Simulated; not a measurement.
# B3Ru2: from a guess to a relaxed structure, part 3 of 3

The task: take a trial cell of B3Ru2 to zero force and stress.

DFT PBE, scalar-relativistic, plane waves, PAW. Earlier steps stand in the parts before.

## 5. Final relaxation

The end of the coarse run is made exact in the group found at a tolerance of 0.06 Å and reduced to its primitive cell.

Contents of input.yaml:

```yaml
crystal:
  lattice:
    - [2.8349634993, 0.0, 0.0]
    - [0.0, 2.8349634993, 0.0]
    - [0.0, 0.0, 6.2565725592]
  atoms:
    - { symbol: B, position: [0.0, 0.0, 0.0] }
    - { symbol: B, position: [0.5, 0.0, 0.5991207647] }
    - { symbol: B, position: [0.0, 0.5, 0.4008792353] }
    - { symbol: Ru, position: [0.5, 0.0, 0.2490855075] }
    - { symbol: Ru, position: [0.0, 0.5, 0.7509144925] }
basis:
  ecutwfc: 420
kpoints:
  mp_grid: { grid: [14, 14, 6] }
hamiltonian:
  xc: pbe
scf:
  occupations: { method: gaussian, width: 0.1 }
output:
  forces: true
  stress: true
  eigenvalues: true
  write_density: true
  write_potential: true
  elf: true
  volumetric_format: npy
relax:
  adjacent_minimum: "off"
  f_tol: 0.01
  max_steps: 80
  cell: { stress_tol: 0.05 }
```

Launch:

```console
dft run input.yaml --threads 1 --pin off --max-ram 2560MiB --backend cpu --events-out ev --progress --plain --runs-dir out
```

Standard output:

```text
Warning: RAYON_NUM_THREADS=1 ignored (pool sized by the plan → 1); use --threads N
Engine: dft, x86_64-unknown-linux-gnu
Pseudopotentials: kind: paw
Pseudopotential: B, paw, valence charge 3, recommended cutoff 420 eV (normal), B.paw
Pseudopotential: Ru, paw, valence charge 16, recommended cutoff 420 eV (normal), Ru.paw
Functional definition: PBE
  parameter kappa = 0.804
  parameter beta = 0.06672455060314922
  exchange = pbe_x(kappa = kappa, mu = beta*pi^2/3)
  correlation = pbe_c(beta = beta)
Crystal: 5 atoms, lattice volume = 50.284 Å³
Basis set: ecut = 420 eV, 993 PW (Γ), exchange–correlation on 40×40×90 points (8 copies of the dense FFT grid, shifted against one another)
Bands: 26, of which v1, the nominal top of the filled ones, is band 21 counted from 1 (20 counted from 0)
Symmetry: 8 space group operations
Space group: P-4m2 (ITA 115), of the structure as read, at distance tolerance 3.7e-5 Å
k-points: 144 of 1176 (time reversal used)
Non-local potential: B, projectors of the file, l = 0: 2, l = 1: 2, l = 2: 1
Non-local potential: Ru, projectors of the file, l = 0: 3, l = 1: 2, l = 2: 2, l = 3: 1
PAW form: soft (Blöchl's): semilocal exchange-correlation on the pseudo side does not see the compensation charge
PAW one-centre angular grid: B, 110 points (default); XC on 64 Gauss nodes
PAW one-centre angular grid: Ru, 590 points (default); XC on 64 Gauss nodes
Initial density: superposition of atomic densities (neutral atoms: chi_scale 0, normalization atom), corrected by the library's trained network
Initial wavefunctions: pseudopotential atomic-orbital guess
Functional: x = pbe(κ = 0.804, μ = 0.2195149727645171), c = pbe(β = 0.06672455060314922)
SCF iter   1: F=—  HF=-12223.906704 eV  |F-HF|=—  |Δ(HF+E_count)|=         —  Δρ=1.18e-2  dr2=1.66e-1  ethr=1.77e-3  ⟨swp⟩=5.5  Hψ=15523  notcnv=0
preconditioner: auto → Kerker (q_TF=auto, 2.637 Å⁻¹)  [metal: Δε(μ)=0.014 eV  Ē_g=7.329 eV  σ=0.100 eV  W_gap=0.08  n_scr=16 (ndim 8)  ℏωp=26.2 eV  f_vac=0.000  D(μ)=2.78/eV (n_scr^D=30)]
SCF iter   2: F=—  HF=-12223.893561 eV  |F-HF|=—  |Δ(HF+E_count)|=   1.31e-2  Δρ=6.37e-3  dr2=5.89e-2  ethr=4.06e-4  ⟨swp⟩=1.0  Hψ=4896  notcnv=0  defer=1
SCF iter   3: F=—  HF=-12223.886506 eV  |F-HF|=—  |Δ(HF+E_count)|=   7.06e-3  Δρ=9.88e-4  dr2=9.01e-4  ethr=1.44e-4  ⟨swp⟩=2.3  Hψ=4800  notcnv=0  defer=2
SCF iter   4: F=—  HF=-12223.886292 eV  |F-HF|=—  |Δ(HF+E_count)|=   2.14e-4  Δρ=3.44e-4  dr2=1.05e-4  ethr=2.20e-6  ⟨swp⟩=2.3  Hψ=6053  notcnv=0  defer=2
SCF iter   5: F=—  HF=-12223.886276 eV  |F-HF|=—  |Δ(HF+E_count)|=   1.57e-5  Δρ=1.01e-4  dr2=4.57e-6  ethr=2.56e-7  ⟨swp⟩=2.1  Hψ=5368  notcnv=0  defer=2
SCF iter   6: F=—  HF=-12223.886361 eV  |F-HF|=—  |Δ(HF+E_count)|=   8.46e-5  Δρ=2.73e-5  dr2=3.47e-7  ethr=1.11e-8  ⟨swp⟩=2.0  Hψ=5363  notcnv=0  defer=30
SCF iter   7: F=-12223.886361 eV  HF=-12223.886361 eV  |F-HF|=1.30e-8  |Δ(HF+E_count)|=   1.06e-8  Δρ=7.85e-6  dr2=2.82e-8  ethr=2.44e-10  ⟨swp⟩=12.3  Hψ=25107  notcnv=0
SCF 1 converged in 7 iterations: F = -12223.886361 eV  dr2 = 2.82e-8
relax step   1: F+E_penalty+E_count = -12223.88636103 eV  Δ(F+E_penalty+E_count) = +0.000e0 eV  max|allowed force component| = 4.219e-2 eV/Å  Δτ_max = 0.0000 Å  P = +0.279 GPa  Ω = 50.284 Å³  (7 SCF iters, dr2 threshold 1.00e-7 eV, accepted)
Crystal: 5 atoms, lattice volume = 50.320 Å³
Initial density: handed on by an earlier stage of this run
Initial wavefunctions: those handed on with the density
iter 1 solved again at ethr=1.93e-7 eV; its pass at ethr=3.10e-3 eV (dr2=7.90e-5 eV) is discarded
SCF iter   1: F=—  HF=-12223.886445 eV  |F-HF|=—  |Δ(HF+E_count)|=         —  Δρ=3.21e-4  dr2=7.63e-5  ethr=1.93e-7  ⟨swp⟩=2.0  Hψ=18158  notcnv=0
preconditioner: auto → Kerker (q_TF=auto, 2.637 Å⁻¹)  [metal: Δε(μ)=0.001 eV  Ē_g=7.313 eV  σ=0.100 eV  W_gap=0.00  n_scr=16 (ndim 8)  ℏωp=26.2 eV  f_vac=0.000  D(μ)=3.03/eV (n_scr^D=38)]
SCF iter   2: F=—  HF=-12223.886521 eV  |F-HF|=—  |Δ(HF+E_count)|=   7.64e-5  Δρ=1.73e-4  dr2=2.30e-5  ethr=1.86e-7  ⟨swp⟩=1.0  Hψ=3744  notcnv=0
SCF iter   3: F=—  HF=-12223.886517 eV  |F-HF|=—  |Δ(HF+E_count)|=   4.56e-6  Δρ=3.07e-5  dr2=9.24e-7  ethr=5.60e-8  ⟨swp⟩=2.0  Hψ=5028  notcnv=0
iter 4 did not close the SCF: its close was put off for the readings that it lacked (scf_convergence_deferred on its scf_iter line)
SCF iter   4: F=-12223.886517 eV  HF=-12223.886517 eV  |F-HF|=8.98e-9  |Δ(HF+E_count)|=   1.59e-7  Δρ=7.08e-6  dr2=2.43e-8  ethr=2.25e-9  ⟨swp⟩=2.2  Hψ=4793  notcnv=0
iter 5 did not close the SCF: its close was put off for the readings that it lacked (scf_convergence_deferred on its scf_iter line)
SCF iter   5: F=-12223.886517 eV  HF=-12223.886517 eV  |F-HF|=5.53e-10  |Δ(HF+E_count)|=  7.26e-10  Δρ=1.91e-6  dr2=2.16e-9  ethr=5.93e-11  ⟨swp⟩=2.3  Hψ=6594  notcnv=0
SCF iter   6: F=-12223.886517 eV  HF=-12223.886517 eV  |F-HF|=7.28e-11  |Δ(HF+E_count)|=  1.33e-10  Δρ=5.14e-7  dr2=1.64e-10  ethr=5.26e-12  ⟨swp⟩=4.6  Hψ=19187  notcnv=0
SCF 2 converged in 6 iterations: F = -12223.886517 eV  dr2 = 1.64e-10
relax step   2: F+E_penalty+E_count = -12223.88651651 eV  Δ(F+E_penalty+E_count) = -1.555e-4 eV  max|allowed force component| = 2.103e-2 eV/Å  Δτ_max = 0.0015 Å  P = +0.016 GPa  Ω = 50.320 Å³  energy of the carried Pulay correction = -3.965e-5 eV  (6 SCF iters, dr2 threshold 5.00e-7 eV, accepted)
Crystal: 5 atoms, lattice volume = 50.309 Å³
iter 1 solved again at ethr=1.71e-7 eV; its pass at ethr=3.10e-3 eV (dr2=6.99e-5 eV) is discarded
SCF iter   1: F=—  HF=-12223.886558 eV  |F-HF|=—  |Δ(HF+E_count)|=         —  Δρ=3.23e-4  dr2=5.50e-5  ethr=1.71e-7  ⟨swp⟩=2.0  Hψ=17873  notcnv=0
preconditioner: auto → Kerker (q_TF=auto, 2.637 Å⁻¹)  [metal: Δε(μ)=0.002 eV  Ē_g=7.313 eV  σ=0.100 eV  W_gap=0.01  n_scr=16 (ndim 8)  ℏωp=26.2 eV  f_vac=0.000  D(μ)=3.02/eV (n_scr^D=38)]
SCF iter   2: F=—  HF=-12223.886637 eV  |F-HF|=—  |Δ(HF+E_count)|=   7.88e-5  Δρ=1.80e-4  dr2=1.65e-5  ethr=1.34e-7  ⟨swp⟩=1.0  Hψ=3744  notcnv=0
SCF iter   3: F=—  HF=-12223.886631 eV  |F-HF|=—  |Δ(HF+E_count)|=   5.96e-6  Δρ=2.91e-5  dr2=4.15e-7  ethr=4.02e-8  ⟨swp⟩=2.5  Hψ=6000  notcnv=0
iter 4 did not close the SCF: its close was put off for the readings that it lacked (scf_convergence_deferred on its scf_iter line)
SCF iter   4: F=-12223.886631 eV  HF=-12223.886631 eV  |F-HF|=6.55e-11  |Δ(HF+E_count)|=   1.41e-7  Δρ=5.60e-6  dr2=7.61e-9  ethr=1.01e-9  ⟨swp⟩=2.0  Hψ=6348  notcnv=0
iter 5 did not close the SCF: its close was put off for the readings that it lacked (scf_convergence_deferred on its scf_iter line)
SCF iter   5: F=-12223.886631 eV  HF=-12223.886631 eV  |F-HF|=5.64e-10  |Δ(HF+E_count)|=  9.60e-10  Δρ=1.55e-6  dr2=1.20e-9  ethr=1.86e-11  ⟨swp⟩=2.5  Hψ=5643  notcnv=0
SCF iter   6: F=-12223.886631 eV  HF=-12223.886631 eV  |F-HF|=6.00e-11  |Δ(HF+E_count)|=  1.51e-10  Δρ=3.61e-7  dr2=9.65e-11  ethr=2.93e-12  ⟨swp⟩=4.8  Hψ=19299  notcnv=0
SCF 3 converged in 6 iterations: F = -12223.886631 eV  dr2 = 9.65e-11
relax step   3: F+E_penalty+E_count = -12223.88663062 eV  Δ(F+E_penalty+E_count) = -1.141e-4 eV  max|allowed force component| = 1.580e-2 eV/Å  Δτ_max = 0.0031 Å  P = -0.014 GPa  Ω = 50.309 Å³  energy of the carried Pulay correction = -2.702e-5 eV  (6 SCF iters, dr2 threshold 2.77e-8 eV, accepted)
iter 1 solved again at ethr=1.11e-7 eV; its pass at ethr=3.10e-3 eV (dr2=4.56e-5 eV) is discarded
SCF iter   1: F=—  HF=-12223.886589 eV  |F-HF|=—  |Δ(HF+E_count)|=         —  Δρ=2.34e-4  dr2=4.64e-5  ethr=1.11e-7  ⟨swp⟩=1.2  Hψ=14885  notcnv=0
preconditioner: auto → Kerker (q_TF=auto, 2.637 Å⁻¹)  [metal: Δε(μ)=0.001 eV  Ē_g=7.311 eV  σ=0.100 eV  W_gap=0.00  n_scr=16 (ndim 8)  ℏωp=26.2 eV  f_vac=0.000  D(μ)=3.01/eV (n_scr^D=30)]
SCF iter   2: F=—  HF=-12223.886670 eV  |F-HF|=—  |Δ(HF+E_count)|=   8.04e-5  Δρ=1.33e-4  dr2=1.54e-5  ethr=1.11e-7  ⟨swp⟩=1.0  Hψ=3744  notcnv=0
SCF iter   3: F=—  HF=-12223.886665 eV  |F-HF|=—  |Δ(HF+E_count)|=   4.99e-6  Δρ=1.68e-5  dr2=1.14e-7  ethr=3.76e-8  ⟨swp⟩=2.0  Hψ=5306  notcnv=0
iter 4 did not close the SCF: its close was put off for the readings that it lacked (scf_convergence_deferred on its scf_iter line)
SCF iter   4: F=-12223.886665 eV  HF=-12223.886665 eV  |F-HF|=1.96e-9  |Δ(HF+E_count)|=   1.55e-8  Δρ=4.40e-6  dr2=7.93e-9  ethr=2.78e-10  ⟨swp⟩=2.2  Hψ=5747  notcnv=0
iter 5 did not close the SCF: its close was put off for the readings that it lacked (scf_convergence_deferred on its scf_iter line)
SCF iter   5: F=-12223.886665 eV  HF=-12223.886665 eV  |F-HF|=4.04e-10  |Δ(HF+E_count)|=  4.33e-10  Δρ=1.23e-6  dr2=8.42e-10  ethr=1.94e-11  ⟨swp⟩=2.5  Hψ=6698  notcnv=0
SCF iter   6: F=-12223.886665 eV  HF=-12223.886665 eV  |F-HF|=9.09e-12  |Δ(HF+E_count)|=  6.37e-11  Δρ=3.94e-7  dr2=3.80e-11  ethr=2.05e-12  ⟨swp⟩=4.3  Hψ=19751  notcnv=0
SCF 4 converged in 6 iterations: F = -12223.886665 eV  dr2 = 3.80e-11
relax step   4: F+E_penalty+E_count = -12223.88666484 eV  Δ(F+E_penalty+E_count) = -3.422e-5 eV  max|allowed force component| = 4.544e-3 eV/Å  Δτ_max = 0.0020 Å  P = -0.051 GPa  Ω = 50.309 Å³  energy of the carried Pulay correction = -2.706e-5 eV  (6 SCF iters, accepted)
Crystal: 5 atoms, lattice volume = 50.299 Å³
iter 1 solved again at ethr=3.40e-8 eV; its pass at ethr=3.10e-3 eV (dr2=1.39e-5 eV) is discarded
SCF iter   1: F=—  HF=-12223.886596 eV  |F-HF|=—  |Δ(HF+E_count)|=         —  Δρ=1.16e-4  dr2=1.48e-5  ethr=3.40e-8  ⟨swp⟩=2.2  Hψ=18142  notcnv=0
preconditioner: auto → Kerker (q_TF=auto, 2.637 Å⁻¹)  [metal: Δε(μ)=0.001 eV  Ē_g=7.312 eV  σ=0.100 eV  W_gap=0.01  n_scr=16 (ndim 8)  ℏωp=26.2 eV  f_vac=0.000  D(μ)=3.01/eV (n_scr^D=30)]
SCF iter   2: F=—  HF=-12223.886682 eV  |F-HF|=—  |Δ(HF+E_count)|=   8.55e-5  Δρ=5.83e-5  dr2=4.01e-6  ethr=3.40e-8  ⟨swp⟩=1.0  Hψ=3744  notcnv=0
SCF iter   3: F=—  HF=-12223.886681 eV  |F-HF|=—  |Δ(HF+E_count)|=   8.28e-7  Δρ=9.49e-6  dr2=1.12e-7  ethr=9.78e-9  ⟨swp⟩=1.9  Hψ=4868  notcnv=0
iter 4 did not close the SCF: its close was put off for the readings that it lacked (scf_convergence_deferred on its scf_iter line)
SCF iter   4: F=-12223.886681 eV  HF=-12223.886681 eV  |F-HF|=1.60e-9  |Δ(HF+E_count)|=   2.82e-8  Δρ=2.87e-6  dr2=4.06e-9  ethr=2.73e-10  ⟨swp⟩=2.0  Hψ=4784  notcnv=0
iter 5 did not close the SCF: its close was put off for the readings that it lacked (scf_convergence_deferred on its scf_iter line)
SCF iter   5: F=-12223.886681 eV  HF=-12223.886681 eV  |F-HF|=5.64e-11  |Δ(HF+E_count)|=  5.29e-10  Δρ=5.89e-7  dr2=1.71e-10  ethr=9.91e-12  ⟨swp⟩=2.2  Hψ=6241  notcnv=0
SCF iter   6: F=-12223.886681 eV  HF=-12223.886681 eV  |F-HF|=1.46e-11  |Δ(HF+E_count)|=  1.09e-11  Δρ=1.34e-7  dr2=1.78e-11  ethr=1.00e-12  ⟨swp⟩=5.0  Hψ=17868  notcnv=0
SCF 5 converged in 6 iterations: F = -12223.886681 eV  dr2 = 1.78e-11
relax step   5: F+E_penalty+E_count = -12223.88668112 eV  Δ(F+E_penalty+E_count) = -1.627e-5 eV  max|allowed force component| = 1.060e-3 eV/Å  Δτ_max = 0.0006 Å  P = -0.005 GPa  Ω = 50.299 Å³  energy of the carried Pulay correction = -1.654e-5 eV  (6 SCF iters, accepted)
Initial wavefunctions: pseudopotential atomic-orbital guess (no wavefunctions were taken with the density)
iter 1 solved again at ethr=5.27e-8 eV; its pass at ethr=3.10e-3 eV (dr2=2.16e-5 eV) is discarded
SCF iter   1: F=—  HF=-12223.886606 eV  |F-HF|=—  |Δ(HF+E_count)|=         —  Δρ=6.08e-6  dr2=2.57e-9  ethr=5.27e-8  ⟨swp⟩=3.5  Hψ=26426  notcnv=0
eigensolver tolerance schedule: the retry pair's looser diagonalisation over-reported the residual by 8414.87 of it (diagonalisation noise at 0.17 of the residual, at the tolerance the schedule requests for it); recorded, not acted on — ethr = c·dr2/N_el stays at c = 1.0e-1
SCF iter   2: F=—  HF=-12223.886694 eV  |F-HF|=—  |Δ(HF+E_count)|=   8.74e-5  Δρ=2.89e-6  dr2=5.18e-10  ethr=6.27e-12  ⟨swp⟩=3.0  Hψ=8348  notcnv=0
iter 3 did not close the SCF: its close was put off for the readings that it lacked (scf_convergence_deferred on its scf_iter line)
SCF iter   3: F=-12223.886694 eV  HF=-12223.886694 eV  |F-HF|=6.91e-11  |Δ(HF+E_count)|=   1.80e-9  Δρ=5.54e-7  dr2=2.37e-11  ethr=1.26e-12  ⟨swp⟩=2.1  Hψ=5660  notcnv=0
iter 4 did not close the SCF: its close was put off for the readings that it lacked (scf_convergence_deferred on its scf_iter line)
SCF iter   4: F=-12223.886694 eV  HF=-12223.886694 eV  |F-HF|=3.64e-12  |Δ(HF+E_count)|=  7.64e-11  Δρ=9.83e-8  dr2=1.97e-12  ethr=1.00e-12  ⟨swp⟩=1.0  Hψ=3744  notcnv=0
iter 5 did not close the SCF: its close was put off for the readings that it lacked (scf_convergence_deferred on its scf_iter line)
SCF iter   5: F=-12223.886694 eV  HF=-12223.886694 eV  |F-HF|=0.00e0  |Δ(HF+E_count)|=  3.64e-12  Δρ=1.60e-8  dr2=1.30e-13  ethr=1.00e-12  ⟨swp⟩=1.0  Hψ=3744  notcnv=0
iter 6 did not close the SCF: its close was put off for the readings that it lacked (scf_convergence_deferred on its scf_iter line)
SCF iter   6: F=-12223.886694 eV  HF=-12223.886694 eV  |F-HF|=0.00e0  |Δ(HF+E_count)|=    0.00e0  Δρ=5.71e-9  dr2=1.54e-14  ethr=1.00e-12  ⟨swp⟩=1.0  Hψ=3744  notcnv=0
SCF iter   7: F=-12223.886694 eV  HF=-12223.886694 eV  |F-HF|=0.00e0  |Δ(HF+E_count)|=    0.00e0  Δρ=2.12e-9  dr2=1.49e-15  ethr=1.00e-12  ⟨swp⟩=2.9  Hψ=11387  notcnv=0
SCF 6 converged in 7 iterations: F = -12223.886694 eV  dr2 = 1.49e-15
relax step   6: F+E_penalty+E_count = -12223.88669367 eV  Δ(F+E_penalty+E_count) = -1.255e-5 eV  max|allowed force component| = 1.056e-3 eV/Å  Δτ_max = 0.0000 Å  P = -0.004 GPa  Ω = 50.299 Å³  stress off target by 4.84e-3 GPa  SCF on the basis re-selected at this cell (its energy is not comparable with the rows above)  (7 SCF iters)
basis re-selected at this cell: Δ(F+E_penalty+E_count) = -1.255e-5 eV, ΔP = +0.000 GPa vs the last step (what re-selecting the basis moved, of the pressure what is left beyond the Pulay correction that the steps carried, after the strain that the cell walked since its last selection, with what the two solves' SCF thresholds leave and, on support functions, any second-order correction that the steps lacked; it is no measure of the basis error at this ecutwfc). This SCF's stress stands 4.84e-3 GPa from its target on what of the cell is left free (relax.cell.stress_tol is 5.00e-2 GPa) and its largest allowed force component is 1.06e-3 eV/Å (relax.f_tol is 1.00e-2 eV/Å): within both
SCF converged after 7 iterations
Free energy (F): -12223.886694 eV
Harris-Foulkes:  -12223.886694 eV  (|F-HF|=0.00e0)
Internal energy: -12223.871645 eV  (E = F + TS)
E sigma→0 (E₀):  -12223.879169 eV
Entropy (-TS):   -0.015049 eV (-3.010 meV/atom)
Fermi energy:    16.448306 eV
--- Per-component energies (eV) ---
  E_band       = -225.290306
  E_kinetic    = 1169.882609
  E_local      = -3416.321713  (includes V_loc(G=0)·N_el)
  E_nonlocal   = 722.782840
  E_hartree    = 1171.136695
  E_xc         = -476.769085
  E_vxc        = -592.126139  (∫ρ·V_xc dr)
  E_paw        = -7157.400957  (= ΣΔE_a)
  E_vpaw       = -451.780931  (= ΣTr[D̂ρ^β])
  E_aug_tail   = -0.000360  (compensation charges beyond the density's cutoff)
  E_ewald      = -4237.181674
  E_smearing   = -0.015049  (= −TS)
  E_closure    = 0.000000  (closes the sum)
  Σ components = -12223.886694   (vs F -12223.886694, Δ=0.00e0)
--- Forces (eV/Å), atoms counted from 1 ---
  atom   1  B      0.00000000     0.00000000    -0.00000000
  atom   2  B     -0.00000000     0.00000000     0.00002770
  atom   3  B      0.00000000     0.00000000    -0.00002770
  atom   4  Ru    -0.00000000    -0.00000000    -0.00105583
  atom   5  Ru    -0.00000000    -0.00000000     0.00105583
  max |Σ_I F_I| component: 6.98e-17 eV/Å
--- Stress (GPa, compression-positive) ---
       -0.004183      -0.000000       0.000000
       -0.000000      -0.004183      -0.000000
        0.000000      -0.000000      -0.004836
  P = ⅓ Tr σ = -0.0044 GPa (-0.044 kbar)
--- Band table (eV; the first three rows and the last of 144) ---
  k-point 0: bands = ["-56.0029", "-56.0003", "-26.0873", "-26.0303", "-25.9794", "-25.9794", "-25.7908", "-25.7908", "4.6049", "8.2868", "8.4692", "11.2467", "12.1412", "12.3531", "13.4874", "13.4874", "15.3413", "15.7054", "15.7054", "16.6058", "16.7113", "18.5460", "18.6210", "18.6210", "23.2443", "23.2443"]
  k-point 1: bands = ["-56.0027", "-56.0005", "-26.0835", "-26.0341", "-25.9793", "-25.9793", "-25.7908", "-25.7908", "4.6839", "7.6175", "9.1195", "11.1223", "12.1021", "12.4106", "13.5593", "13.5593", "15.4708", "15.4708", "15.5860", "16.6127", "16.7043", "18.4222", "18.9778", "18.9778", "22.8479", "22.8479"]
  k-point 2: bands = ["-56.0023", "-56.0010", "-26.0732", "-26.0445", "-25.9793", "-25.9793", "-25.7909", "-25.7909", "4.8765", "6.9804", "9.7674", "10.7962", "12.0603", "12.4828", "13.7473", "13.7473", "15.0242", "15.0242", "16.2510", "16.6312", "16.6853", "17.9573", "19.7869", "19.7869", "22.0128", "22.0128"]
  k-point 143: bands = ["-55.9383", "-55.9383", "-26.3064", "-26.3035", "-26.0945", "-26.0922", "-25.9789", "-25.9789", "9.1142", "9.1142", "10.0407", "10.4103", "10.4127", "12.2597", "12.2597", "13.3819", "14.5901", "16.0280", "17.2367", "17.2367", "18.1723", "18.1723", "18.1873", "18.3812", "19.8193", "19.8193"]
--- Relaxed structure (5 steps of the walk, 5 accepted, 1 SCFs on fresh bases) ---
  F+E_penalty+E_count = -12223.88669367 eV   max|allowed force component| = 1.056e-3 eV/Å   (the final SCF, on the basis selected at the relaxed cell)
  cell:  # Å, volume = 50.2991 Å³
    - [2.8328561000566648, 0.0, 1.923036378528357e-32]
    - [0.0, 2.8328561000566648, 0.0]
    - [4.244011127203108e-32, 0.0, 6.267744121747233]
  atoms:
    - { symbol: B, position: [-1.059784619444284e-33, 0.0, -1.3863209125785467e-20] }
    - { symbol: B, position: [0.49999999999999994, 0.0, 0.5979793154391252] }
    - { symbol: B, position: [-5.1630532742157514e-34, 0.49999999999999994, 0.40202068456087503] }
    - { symbol: Ru, position: [0.49999999999999994, 0.0, 0.24870346373797636] }
    - { symbol: Ru, position: [-1.0597846194442834e-33, 0.49999999999999994, 0.7512965362620236] }
```

Run time: 4.2 min. Hardware: 1 thread of Intel Xeon at 2.50GHz (Skylake/Cascade Lake), shared host; peak memory 0.5 GiB.

The steps of the relaxation:

| step | energy from step 1 (eV/cell) | largest force component (eV/Å) | pressure (GPa) | volume (Å³) |
| --- | --- | --- | --- | --- |
| 1 | 0.0000 | 0.0422 | 0.28 | 50.28 |
| 2 | -0.0002 | 0.0210 | 0.02 | 50.32 |
| 3 | -0.0003 | 0.0158 | -0.01 | 50.31 |
| 4 | -0.0003 | 0.0045 | -0.05 | 50.31 |
| 5 | -0.0003 | 0.0011 | 0.00 | 50.30 |
| 6 | -0.0003 | 0.0011 | 0.00 | 50.30 |

Step 1 is the start. Step 6 repeats the geometry before it on a plane-wave basis chosen anew for that cell, so its energy need not be comparable with the rows above.

|  | before | after | change |
| --- | --- | --- | --- |
| a (Å) | 2.835 | 2.833 | -0.1 % |
| b (Å) | 2.835 | 2.833 | -0.1 % |
| c (Å) | 6.257 | 6.268 | +0.2 % |
| volume (Å³/atom) | 10.06 | 10.06 | 0.0 % |
| shortest distance (Å) | 2.107 | 2.106 | 0.0 % |
| space group (0.01 Å) | P-4m2 | P-4m2 | same |

Forces and stress were held to the start's 8 operations: a distortion of lower symmetry was not tested.

Density in a lattice plane of the grid's cell (edges 2.83 and 6.27 Å, at 0.000 of the third edge), which holds B and Ru.

Values in e/Å³, 12 rows by 6 columns:
```
 0.76  0.54  0.22  0.13  0.22  0.54
 0.47  0.35  0.19  0.14  0.19  0.35
 0.35  0.34  0.32  0.31  0.32  0.34
 0.31  0.41  0.63  0.62  0.63  0.41
 0.22  0.35  0.62  0.34  0.62  0.35
 0.17  0.25  0.49  0.69  0.49  0.25
 0.22  0.28  0.52  0.78  0.52  0.28
 0.31  0.54  2.98  5.65  2.98  0.54
 0.35  0.95  6.69 10.05  6.69  0.95
 0.47  0.72  3.24  5.88  3.24  0.72
 0.76  0.71  0.61  0.63  0.61  0.71
 0.25  0.59  0.33  0.21  0.33  0.59
```
Columns run along the first of these edges and rows up along the second, over one cell in 6 and 12 even steps from the bottom left corner. Atoms in the plane (fractional): B at (1.00, 1.00), B at (0.50, 0.60), Ru at (0.50, 0.25).

ELF in the same plane.

Ten even steps from '0' (0.01) to '9' (0.73):
```
2477424774
9985212589
8863212368
5543323345
4455666554
4578767875
4588414885
3476000674
2366323663
1247999742
2235787532
3223444322
4225787522
4237878732
4248626842
5347868743
8756787657
9985434589
2597424795
0168535861
```
Columns run along the first of these edges and rows up along the second, over one cell in 10 and 20 even steps from the bottom left corner. Atoms in the plane (fractional): B at (1.00, 1.00), B at (0.50, 0.60), Ru at (0.50, 0.25).

Both are smooth fields of the valence electrons: close to the nuclei they are not physical.

The highest ELF values outside the cores: 0.76 on the B–Ru line, 0.7 Å from B; 0.74 beside B, off the lines to its neighbours, 0.8 Å from B; 0.72 in the shell around B, 0.7 Å from B.

## 6. Outcome

The summary covers parts 1 to 3. Changes of volume or cell count from the first structure of part 1.

```
                              quantity                                                                      value
symmetry at the end (tolerance 0.05 Å)                                                space group P-4m2 (No. 115)
                     conventional cell  a = 2.833 Å, b = 2.833 Å, c = 6.268 Å, α = 90.00°, β = 90.00°, γ = 90.00°
                                volume                                                              10.06 Å³/atom
              energy over the elements                                                              +0.25 eV/atom
                       gap on the mesh                                                               none (metal)
```

The space group P-4m2 (No. 115) is kept, and the volume per atom grows by 17.1 % from the first guess. The formation energy is positive, so the separate elements lie lower. No finished test with a distortion of lower symmetry is shown, so the end may be a saddle point. Other magnetic orders were not searched.
